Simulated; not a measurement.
# HfNi5: relaxation and properties, part 2 of 3

The task, for HfNi5: find the equilibrium cell and see whether it has a gap, which orbitals make up the states near it and how charge is shared.

DFT PBE, scalar-relativistic, plane waves, PAW.

## 4. Relaxing cell and atoms

input.yaml

```yaml
crystal:
  lattice:
    - [0.0, 3.3419591991, 3.3419591991]
    - [3.3419591991, 0.0, 3.3419591991]
    - [3.3419591991, 3.3419591991, 0.0]
  atoms:
    - { symbol: Hf, position: [0.5, 0.5, 0.5] }
    - { symbol: Ni, position: [0.875990626, 0.875990626, 0.875990626], spin: -0.17 }
    - { symbol: Ni, position: [0.3720281221, 0.875990626, 0.875990626], spin: -0.17 }
    - { symbol: Ni, position: [0.25, 0.25, 0.25], spin: -0.24 }
    - { symbol: Ni, position: [0.875990626, 0.3720281221, 0.875990626], spin: -0.17 }
    - { symbol: Ni, position: [0.875990626, 0.875990626, 0.3720281221], spin: -0.17 }
basis:
  ecutwfc: 420
kpoints:
  mp_grid: { grid: [10, 10, 10] }
hamiltonian:
  xc: pbe
scf:
  occupations: { method: gaussian, width: 0.1 }
output:
  forces: true
  stress: true
  eigenvalues: true
  populations: true
  write_density: true
  write_potential: true
  elf: true
  volumetric_format: npy
magnetization:
  spin_polarized: true
relax:
  adjacent_minimum: "off"
  f_tol: 0.005
  max_steps: 80
  cell: { stress_tol: 0.05 }
```

Command:

```bash
$ dft run input.yaml --threads 1 --pin off --max-ram 2560MiB --backend cpu --events-out ev --progress --plain --runs-dir out
```

What it wrote:

```text
Warning: RAYON_NUM_THREADS=1 ignored (pool sized by the plan → 1); use --threads N
Engine: dft, aarch64-unknown-linux-gnu
Pseudopotentials: kind: paw
Pseudopotential: Hf, paw, valence charge 26, recommended cutoff 420 eV (normal), Hf.paw
Pseudopotential: Ni, paw, valence charge 18, recommended cutoff 420 eV (normal), Ni.paw
Functional definition: PBE
  parameter kappa = 0.804
  parameter beta = 0.06672455060314922
  exchange = pbe_x(kappa = kappa, mu = beta*pi^2/3)
  correlation = pbe_c(beta = beta)
Crystal: 6 atoms, lattice volume = 74.651 Å³
Basis set: ecut = 420 eV, 1459 PW (Γ), exchange–correlation on 64×64×64 points (8 copies of the dense FFT grid, shifted against one another)
Bands: 71, of which v1, the nominal top of the filled ones, is band 58 counted from 1 (57 counted from 0)
Symmetry: 24 space group operations
Space group: F-43m (ITA 216), of the structure as read, at distance tolerance 4.2e-5 Å
Magnetic group: BNS 216.74 (UNI 1576), of the structure as read, at distance tolerance 4.2e-5 Å
k-points: 47 of 1000 (time reversal used)
Non-local potential: Hf, projectors of the file, l = 0: 3, l = 1: 2, l = 2: 2, l = 3: 3
Non-local potential: Ni, projectors of the file, l = 0: 3, l = 1: 2, l = 2: 3, l = 3: 1
PAW form: soft (Blöchl's): semilocal exchange-correlation on the pseudo side does not see the compensation charge
PAW one-centre angular grid: Hf, 590 points (default); XC on 64 Gauss nodes
PAW one-centre angular grid: Ni, 590 points (default); XC on 64 Gauss nodes
Initial density: superposition of atomic densities (chi_scale 0.1, normalization cell, long waves kept (reshape's long-wave potential 0.00 eV rms))
Starting moments: Σ|m| = 0.92 μB on 5 of 6 sites
Initial wavefunctions: pseudopotential atomic-orbital guess
Functional: x = pbe(κ = 0.804, μ = 0.2195149727645171), c = pbe(β = 0.06672455060314922)
SCF iter   1: F=—  HF=-44923.852713 eV  |F-HF|=—  |Δ(HF+E_count)|=         —  Δρ=1.02e-1 (↑1.02e-1 ↓1.00e-1)  dr2=2.40e1  dr2_m=9.46e-3  M=-0.773 μB ∫|m|=0.929 μB  β_m=0.30  ethr=3.10e-3  ⟨swp⟩=5.3  Hψ=19990  notcnv=0  defer=99
Mixer restart at iter 1: flushing history
preconditioner: auto → Kerker (q_TF=auto, 2.936 Å⁻¹)  [metal: Δε(μ)=0.000 eV  Ē_g=11.241 eV  σ=0.100 eV  W_gap=0.00  n_scr=26 (ndim 8)  ℏωp=37.0 eV  f_vac=0.000  D(μ)=8.81/eV (n_scr^D=136)]
spin=Collinear: Kerker preconditioning applied to the charge; magnetization (m = ρ↑ − ρ↓) channel mixes plain (no charge-response kernel on spin).
SCF iter   2: F=—  HF=-44916.424088 eV  |F-HF|=—  |Δ(HF+E_count)|=    7.43e0  Δρ=1.98e-2 (↑1.97e-2 ↓1.98e-2)  dr2=4.19e-1  dr2_m=1.53e-2  M=-0.803 μB ∫|m|=0.963 μB  β_m=0.29  ethr=3.10e-3  ⟨swp⟩=3.0  Hψ=13930  notcnv=0  defer=486
SCF iter   3: F=—  HF=-44917.948233 eV  |F-HF|=—  |Δ(HF+E_count)|=    1.52e0  Δρ=1.62e-2 (↑1.56e-2 ↓1.62e-2)  dr2=2.55e-1  dr2_m=1.12e-2  M=-0.795 μB ∫|m|=0.963 μB  β_m=0.60  ethr=3.61e-4  ⟨swp⟩=2.9  Hψ=10783  notcnv=0  defer=484
SCF iter   4: F=—  HF=-44921.195387 eV  |F-HF|=—  |Δ(HF+E_count)|=         —  Δρ=2.82e-2 (↑2.82e-2 ↓2.52e-2)  dr2=1.66e0  dr2_m=2.09e-2  M=-0.744 μB ∫|m|=0.917 μB  β_m=0.60  ethr=2.20e-4  ⟨swp⟩=3.0  Hψ=13310  notcnv=0  defer=485
Mixer restart at iter 4: flushing history
SCF iter   5: F=—  HF=-44922.090424 eV  |F-HF|=—  |Δ(HF+E_count)|=   8.95e-1  Δρ=1.27e-2 (↑8.42e-3 ↓1.27e-2)  dr2=1.45e-1  dr2_m=6.61e-3  M=-0.651 μB ∫|m|=0.817 μB  β_m=0.55  ethr=2.20e-4  ⟨swp⟩=3.0  Hψ=13557  notcnv=0  defer=483
SCF iter   6: F=—  HF=-44922.003833 eV  |F-HF|=—  |Δ(HF+E_count)|=   8.66e-2  Δρ=1.63e-2 (↑1.63e-2 ↓1.32e-2)  dr2=6.58e-1  dr2_m=1.82e-3  M=-0.656 μB ∫|m|=0.818 μB  β_m=0.41  ethr=1.25e-4  ⟨swp⟩=3.0  Hψ=14094  notcnv=0  defer=480
SCF iter   7: F=—  HF=-44922.017389 eV  |F-HF|=—  |Δ(HF+E_count)|=   1.36e-2  Δρ=5.74e-3 (↑5.74e-3 ↓5.38e-3)  dr2=3.69e-2  dr2_m=6.26e-3  M=-0.573 μB ∫|m|=0.720 μB  β_m=0.69  ethr=1.25e-4  ⟨swp⟩=2.3  Hψ=12373  notcnv=0  defer=480
SCF iter   8: F=—  HF=-44922.025205 eV  |F-HF|=—  |Δ(HF+E_count)|=   7.82e-3  Δρ=6.29e-3 (↑6.17e-3 ↓6.29e-3)  dr2=6.36e-2  dr2_m=1.34e-4  M=-0.576 μB ∫|m|=0.717 μB  β_m=0.55  ethr=3.18e-5  ⟨swp⟩=2.0  Hψ=13513  notcnv=0  defer=482
SCF iter   9: F=—  HF=-44922.015857 eV  |F-HF|=—  |Δ(HF+E_count)|=   9.35e-3  Δρ=1.76e-3 (↑1.76e-3 ↓7.28e-4)  dr2=4.33e-3  dr2_m=4.67e-4  M=-0.568 μB ∫|m|=0.707 μB  β_m=0.66  ethr=3.18e-5  ⟨swp⟩=2.0  Hψ=12501  notcnv=0  defer=482
SCF iter  10: F=—  HF=-44922.018326 eV  |F-HF|=—  |Δ(HF+E_count)|=   2.47e-3  Δρ=8.94e-4 (↑8.94e-4 ↓2.79e-4)  dr2=3.59e-4  dr2_m=1.99e-4  M=-0.544 μB ∫|m|=0.674 μB  β_m=0.83  ethr=3.74e-6  ⟨swp⟩=2.0  Hψ=8910  notcnv=0  defer=482
SCF iter  11: F=—  HF=-44922.018743 eV  |F-HF|=—  |Δ(HF+E_count)|=   4.17e-4  Δρ=4.53e-4 (↑4.53e-4 ↓1.61e-4)  dr2=9.53e-5  dr2_m=4.68e-5  M=-0.527 μB ∫|m|=0.651 μB  β_m=0.70  ethr=3.10e-7  ⟨swp⟩=2.9  Hψ=10465  notcnv=0  defer=482
SCF iter  12: F=—  HF=-44922.018592 eV  |F-HF|=—  |Δ(HF+E_count)|=   1.51e-4  Δρ=2.64e-4 (↑7.77e-5 ↓2.64e-4)  dr2=5.96e-5  dr2_m=1.18e-5  M=-0.522 μB ∫|m|=0.643 μB  β_m=0.85  ethr=8.22e-8  ⟨swp⟩=3.0  Hψ=11189  notcnv=0  defer=482
SCF iter  13: F=—  HF=-44922.018609 eV  |F-HF|=—  |Δ(HF+E_count)|=   1.71e-5  Δρ=1.23e-4 (↑1.23e-4 ↓8.18e-5)  dr2=2.01e-5  dr2_m=2.00e-6  M=-0.520 μB ∫|m|=0.640 μB  β_m=0.92  ethr=5.14e-8  ⟨swp⟩=2.0  Hψ=9744  notcnv=0  defer=482
SCF iter  14: F=—  HF=-44922.018609 eV  |F-HF|=—  |Δ(HF+E_count)|=   3.08e-7  Δρ=2.19e-5 (↑2.19e-5 ↓1.30e-5)  dr2=5.31e-7  dr2_m=4.43e-8  M=-0.517 μB ∫|m|=0.636 μB  β_m=0.94  ethr=1.73e-8  ⟨swp⟩=2.1  Hψ=8186  notcnv=0  defer=482
SCF iter  15: F=—  HF=-44922.018609 eV  |F-HF|=—  |Δ(HF+E_count)|=   2.20e-7  Δρ=4.86e-5 (↑4.86e-5 ↓4.04e-5)  dr2=4.21e-6  dr2_m=1.72e-7  M=-0.517 μB ∫|m|=0.635 μB  β_m=0.94  ethr=4.57e-10  ⟨swp⟩=2.0  Hψ=12104  notcnv=0  defer=482
SCF iter  16: F=—  HF=-44922.018609 eV  |F-HF|=—  |Δ(HF+E_count)|=   1.34e-7  Δρ=2.15e-5 (↑2.15e-5 ↓1.08e-5)  dr2=6.19e-7  dr2_m=2.11e-8  M=-0.517 μB ∫|m|=0.635 μB  β_m=0.97  ethr=4.57e-10  ⟨swp⟩=2.0  Hψ=10036  notcnv=0  defer=482
SCF iter  17: F=—  HF=-44922.018609 eV  |F-HF|=—  |Δ(HF+E_count)|=   4.98e-8  Δρ=8.76e-6 (↑8.76e-6 ↓7.64e-6)  dr2=1.43e-7  dr2_m=1.12e-9  M=-0.517 μB ∫|m|=0.635 μB  β_m=0.96  ethr=4.57e-10  ⟨swp⟩=2.0  Hψ=7984  notcnv=0  defer=482
SCF iter  18: F=—  HF=-44922.018609 eV  |F-HF|=—  |Δ(HF+E_count)|=  8.22e-10  Δρ=8.08e-6 (↑8.08e-6 ↓4.06e-6)  dr2=7.02e-8  dr2_m=3.46e-9  M=-0.517 μB ∫|m|=0.635 μB  β_m=0.77  ethr=1.24e-10  ⟨swp⟩=2.0  Hψ=9043  notcnv=0  defer=482
SCF iter  19: F=—  HF=-44922.018609 eV  |F-HF|=—  |Δ(HF+E_count)|=   8.05e-9  Δρ=2.19e-6 (↑2.19e-6 ↓3.96e-7)  dr2=2.37e-9  dr2_m=9.03e-10  M=-0.517 μB ∫|m|=0.635 μB  β_m=0.89  ethr=6.05e-11  ⟨swp⟩=2.0  Hψ=7963  notcnv=0  defer=482
SCF iter  20: F=-44922.018609 eV  HF=-44922.018609 eV  |F-HF|=1.17e-8  |Δ(HF+E_count)|=  7.06e-10  Δρ=2.57e-6 (↑2.57e-6 ↓1.83e-6)  dr2=1.12e-8  dr2_m=1.20e-10  M=-0.517 μB ∫|m|=0.635 μB  ethr=2.04e-12  ⟨swp⟩=11.5  Hψ=44724  notcnv=0
SCF 1 converged in 20 iterations: F = -44922.018609 eV  dr2 = 1.12e-8
relax step   1: F+E_penalty+E_count = -44922.01860897 eV  Δ(F+E_penalty+E_count) = +0.000e0 eV  max|allowed force component| = 1.304e-2 eV/Å  Δτ_max = 0.0000 Å  P = +0.072 GPa  Ω = 74.651 Å³  (20 SCF iters, dr2 threshold 1.00e-7 eV, accepted)
[... 16 lines left out ...]
relax step   2: F+E_penalty+E_count = -44922.01862579 eV  Δ(F+E_penalty+E_count) = -1.682e-5 eV  max|allowed force component| = 7.901e-3 eV/Å  Δτ_max = 0.0003 Å  P = +0.022 GPa  Ω = 74.670 Å³  energy of the carried Pulay correction = -7.483e-6 eV  (8 SCF iters, dr2 threshold 1.29e-8 eV, accepted)
[... 16 lines left out ...]
relax step   3: F+E_penalty+E_count = -44922.01863446 eV  Δ(F+E_penalty+E_count) = -8.664e-6 eV  max|allowed force component| = 3.151e-4 eV/Å  Δτ_max = 0.0004 Å  P = +0.005 GPa  Ω = 74.677 Å³  energy of the carried Pulay correction = -1.016e-5 eV  (11 SCF iters, dr2 threshold 3.90e-9 eV, accepted)
[... 11 lines left out ...]
relax step   4: F+E_penalty+E_count = -44922.01864082 eV  Δ(F+E_penalty+E_count) = -6.362e-6 eV  max|allowed force component| = 3.149e-4 eV/Å  Δτ_max = 0.0000 Å  P = +0.005 GPa  Ω = 74.677 Å³  stress off target by 4.82e-3 GPa  SCF on the basis re-selected at this cell (its energy is not comparable with the rows above)  (7 SCF iters)
basis re-selected at this cell: Δ(F+E_penalty+E_count) = -6.362e-6 eV, ΔP = -0.000 GPa vs the last step (what re-selecting the basis moved, of the pressure what is left beyond the Pulay correction that the steps carried, after the strain that the cell walked since its last selection, with what the two solves' SCF thresholds leave and, on support functions, any second-order correction that the steps lacked; it is no measure of the basis error at this ecutwfc). This SCF's stress stands 4.82e-3 GPa from its target on what of the cell is left free (relax.cell.stress_tol is 5.00e-2 GPa) and its largest allowed force component is 3.15e-4 eV/Å (relax.f_tol is 5.00e-3 eV/Å): within both
SCF converged after 7 iterations
Magnetization: -0.5153 μB (57.7424 up, 58.2576 down)
Absolute magnetization: 0.6334 μB (∫|ρ↑−ρ↓|, with the PAW one-centre terms)
Spin contamination: 0.0121 ħ² per cell (⟨S²⟩ above its minimum at these occupations)
Per-site moments (μB) at R_I (Å): [(0.014075807314578671, 1.1439596838240027), (-0.08436641628108221, 0.9676252557476189), (-0.08436641628108187, 0.9676252557476189), (-0.23288928127918734, 1.1424080156521865), (-0.08436641628108192, 0.9676252557476189), (-0.08436641628108218, 0.9676252557476189)]
Free energy (F): -44922.018641 eV
Harris-Foulkes:  -44922.018641 eV  (|F-HF|=4.37e-11)
Internal energy: -44921.983901 eV  (E = F + TS)
E sigma→0 (E₀):  -44922.001271 eV
Entropy (-TS):   -0.034740 eV (-5.790 meV/atom)
Fermi energy:    19.010225 eV
--- Per-component energies (eV) ---
  E_band       = -1308.613248
  E_kinetic    = 1839.058034
  E_local      = -22165.962922  (includes V_loc(G=0)·N_el)
  E_nonlocal   = 1931.706601
  E_hartree    = 9552.831851
  E_xc         = -725.664548
  E_vxc        = -815.060191  (∫ρ·V_xc dr)
  E_paw        = -15076.215385  (= ΣΔE_a)
  E_vpaw       = -1204.020706  (= ΣTr[D̂ρ^β])
  E_aug_tail   = 0.002371  (compensation charges beyond the density's cutoff)
  E_ewald      = -20277.739902
  E_smearing   = -0.034740  (= −TS)
  E_closure    = -0.000000  (closes the sum)
  Σ components = -44922.018641   (vs F -44922.018641, Δ=0.00e0)
--- Forces (eV/Å), atoms counted from 1 ---
  atom   1  Hf    -0.00000000    -0.00000000     0.00000000
  atom   2  Ni     0.00031494     0.00031494     0.00031494
  atom   3  Ni     0.00031494    -0.00031494    -0.00031494
  atom   4  Ni     0.00000000    -0.00000000     0.00000000
  atom   5  Ni    -0.00031494     0.00031494    -0.00031494
  atom   6  Ni    -0.00031494    -0.00031494     0.00031494
  max |Σ_I F_I| component: 1.40e-16 eV/Å
--- Stress (GPa, compression-positive) ---
        0.004818       0.000000       0.000000
        0.000000       0.004818      -0.000000
        0.000000       0.000000       0.004818
  P = ⅓ Tr σ = 0.0048 GPa (0.048 kbar)
--- Band table (eV; the first three rows and the last of 94) ---
  k-point 0 ↑: bands = ["-84.0341", "-83.9894", "-83.9894", "-83.9894", "-83.3571", "-44.7578", "-44.5211", "-44.5211", "-44.5211", "-44.3704", "-44.3704", "-44.3153", "-44.3153", "-44.3153", "-44.2603", "-44.2603", "-44.2603", "-43.7608", "-43.7608", "-43.7608", "-42.6637", "-11.3380", "-11.3380", "-11.3380", "7.3731", "7.3733", "7.3733", "7.3733", "7.3785", "7.3785", "7.3785", "10.4207", "14.3380", "15.1337", "15.1337", "15.1337", "15.9867", "15.9867", "15.9867", "16.2587", "16.2587", "17.3152", "17.3152", "17.6779", "17.6779", "17.6779", "18.0744", "18.0744", "18.0744", "18.1327", "18.1327", "18.2445", "18.2445", "18.2445", "19.2784", "19.2784", "19.2784", "19.3732", "19.3732", "19.3732", "19.8917", "20.8359", "20.8359", "24.4445", "24.4445", "24.4445", "24.9667", "28.0954", "28.0954", "28.0954", "28.8484"]
[... 3 lines left out ...]
--- Relaxed structure (3 steps of the walk, 3 accepted, 1 SCFs on fresh bases) ---
  F+E_penalty+E_count = -44922.01864082 eV   max|allowed force component| = 3.149e-4 eV/Å   (the final SCF, on the basis selected at the relaxed cell)
  cell:  # Å, volume = 74.6771 Å³
    - [-1.0063359764968789e-33, 3.342355001392148, 3.342355001392148]
    - [3.342355001392148, -1.9107645123358464e-34, 3.342355001392148]
    - [3.342355001392148, 3.342355001392148, -5.09537203289559e-34]
  atoms:
    - { symbol: Hf, position: [0.5000000000000001, 0.5000000000000001, 0.5000000000000001] }
    - { symbol: Ni, position: [0.8759331723777739, 0.8759331723777739, 0.8759331723777739] }
    - { symbol: Ni, position: [0.37220048286667873, 0.8759331723777739, 0.8759331723777739] }
    - { symbol: Ni, position: [0.25000000000000006, 0.25000000000000006, 0.25000000000000006] }
    - { symbol: Ni, position: [0.8759331723777739, 0.37220048286667873, 0.8759331723777739] }
    - { symbol: Ni, position: [0.8759331723777739, 0.8759331723777739, 0.37220048286667873] }
--- Löwdin populations: 6 sites ---
  site symbol       q [e]    m [muB]
     0     Hf     26.0746     0.0316
     1     Ni     17.7685    -0.0848
     2     Ni     17.7685    -0.0848
     3     Ni     17.7650    -0.2315
     4     Ni     17.7685    -0.0848
     5     Ni     17.7685    -0.0848
  spilling = 0.009365 (of n_electrons = 116.000000)
```

Wall time 7.1 min (1 thread of Arm Neoverse V1, shared host); peak memory 0.65 GiB.

Step by step:

| step | energy from step 1 (eV/cell) | largest force component (eV/Å) | pressure (GPa) | volume (Å³) |
| --- | --- | --- | --- | --- |
| 1 | 0.0000 | 0.0130 | 0.07 | 74.65 |
| 2 | 0.0000 | 0.0079 | 0.02 | 74.67 |
| 3 | 0.0000 | 0.0003 | 0.00 | 74.68 |
| 4 | 0.0000 | 0.0003 | 0.00 | 74.68 |

Step 1 is the start. Step 4 repeats the geometry before it on a plane-wave basis chosen anew for that cell, so its energy need not be comparable with the rows above.

Lengths and angles in the start's conventional setting:

|  | before | after | change |
| --- | --- | --- | --- |
| a (Å) | 6.684 | 6.685 | 0.0 % |
| b (Å) | 6.684 | 6.685 | 0.0 % |
| c (Å) | 6.684 | 6.685 | 0.0 % |
| volume (Å³/atom) | 12.44 | 12.45 | 0.0 % |
| shortest distance (Å) | 2.344 | 2.346 | +0.1 % |
| space group (0.01 Å) | F-43m | F-43m | same |

Forces and stress were held to the start's 24 operations: a distortion of lower symmetry was not tested.

Site by site:

| atom | moment in the atom's sphere (μB) | Löwdin electrons |
| --- | --- | --- |
| Hf1 | 0.01 | 26.07 |
| Ni2 | -0.08 | 17.77 |
| Ni3 | -0.08 | 17.77 |
| Ni4 | -0.23 | 17.77 |
| Ni5 | -0.08 | 17.77 |
| Ni6 | -0.08 | 17.77 |

The Löwdin counts miss 1.09 of the 116 electrons, which the atomic orbitals do not span, so they are no charges.

Axes a, b and c in the maps are those of this run's conventional cell (a, b, c = 6.685, 6.685, 6.685 Å).

Density in a lattice plane of the grid's cell (edges 6.68 and 6.68 Å, at 0.124 of the third edge), which holds Ni.

Ten even steps from '0' (0.19 e/Å³) to '9' (40.42 e/Å³):
```
000000000000000000001210
000000000000000000015951
000000000000000000015951
000000000000000000001110
000000000000000000000000
000000000000001110000000
000000000000015951000000
000000000000015951000000
000000000000001210000000
000000000000000000000000
000000001210000000000000
000000015951000000000000
000000015951000000000000
000000001110000000000000
000000000000000000000000
001110000000000000000000
015951000000000000000000
015951000000000000000000
001210000000000000000000
000000000000000000000000
```
Columns run along the first of these edges and rows up along the second, over one cell in 24 and 20 even steps from the bottom left corner. Atoms in the plane (fractional): Ni at (0.38, 0.38), Ni at (0.88, 0.88), Ni at (0.12, 0.12), Ni at (0.62, 0.62).

ELF in the same plane.

Ten even steps from ' ' (0.13) to '@' (0.62):
```
..::::....::----..  ..==++==..  ::--..::--==--::
....----::::::::::      ..    ..--::::--##@@##--
....::::..  ....::::..    ..::--==::..--##@@##--
  ..::..      ....::----------------....--==--::
::----..    ..    ..----::..::::....::....::::..
------::....      ..::..  ::--==--....----------
    ..::::....  ..::::....--##@@##--..::==--::..
..      ::--::::::----....--##@@##--::::--..    
++==..  ..----::....::::..::--==--::..--::  ..==
%%**::  ..--::    ......::......    ::--..  ::**
++==..  ::--..::--==--::..::::....::----..  ..==
..    ..--::::--##@@##--....----::::::::::      
  ..::--==::..--##@@##--....::::..  ....::::..  
------------....--==--::  ..::..      ....::----
::..::::....::....::::..::----..    ..    ..----
  ::--==--....----------------::....      ..::..
..--##@@##--..::==--::..    ..::::....  ..::::..
..--##@@##--::::--..    ..      ::--::::::----..
..::--==--::..--::  ..==++==..  ..----::....::::
::......    ::--..  ::**%%**::  ..--::    ......
```
Columns run along the first of these edges and rows up along the second, over one cell in 24 and 20 even steps from the bottom left corner. Atoms in the plane (fractional): Ni at (0.38, 0.38), Ni at (0.88, 0.88), Ni at (0.12, 0.12), Ni at (0.62, 0.62).

Both are smooth fields of the valence electrons: close to the nuclei they are not physical.

Spin density (up less down) in a lattice plane of the grid's cell (edges 6.68 and 6.68 Å, at 0.124 of the third edge), which holds Ni.

Values in e/Å³, 12 rows by 12 columns:
```
 0.00  0.00  0.00  0.00  0.00  0.00  0.00  0.00  0.00  0.00 -0.07 -0.11
 0.00  0.00  0.00  0.00  0.00  0.00  0.00  0.00  0.00  0.00 -0.10 -0.07
 0.00  0.00  0.00 -0.02  0.00  0.00  0.00  0.00  0.00  0.00  0.00  0.00
 0.00  0.00  0.00  0.00  0.00  0.00  0.00 -0.07 -0.10  0.00  0.00  0.00
 0.00  0.00  0.00  0.00  0.00  0.00  0.00 -0.11 -0.07  0.00  0.00  0.00
 0.00  0.00  0.00  0.00  0.00  0.00  0.00  0.00  0.00  0.00  0.00  0.00
 0.00  0.00  0.00  0.00 -0.07 -0.11  0.00  0.00  0.00  0.00  0.00  0.00
 0.00  0.00  0.00  0.00 -0.10 -0.07  0.00  0.00  0.00  0.00  0.00  0.00
 0.00  0.00  0.00  0.00  0.00  0.00  0.00  0.00  0.00 -0.02  0.00  0.00
 0.00 -0.07 -0.10  0.00  0.00  0.00  0.00  0.00  0.00  0.00  0.00  0.00
 0.00 -0.11 -0.07  0.00  0.00  0.00  0.00  0.00  0.00  0.00  0.00  0.00
 0.00  0.00  0.00  0.00  0.00  0.00  0.00  0.00  0.00  0.00  0.00  0.00
```
Columns run along the first of these edges and rows up along the second, over one cell in 12 and 12 even steps from the bottom left corner. Atoms in the plane (fractional): Ni at (0.38, 0.38), Ni at (0.88, 0.88), Ni at (0.12, 0.12), Ni at (0.62, 0.62).

(Part 2 of 3 ends here.)
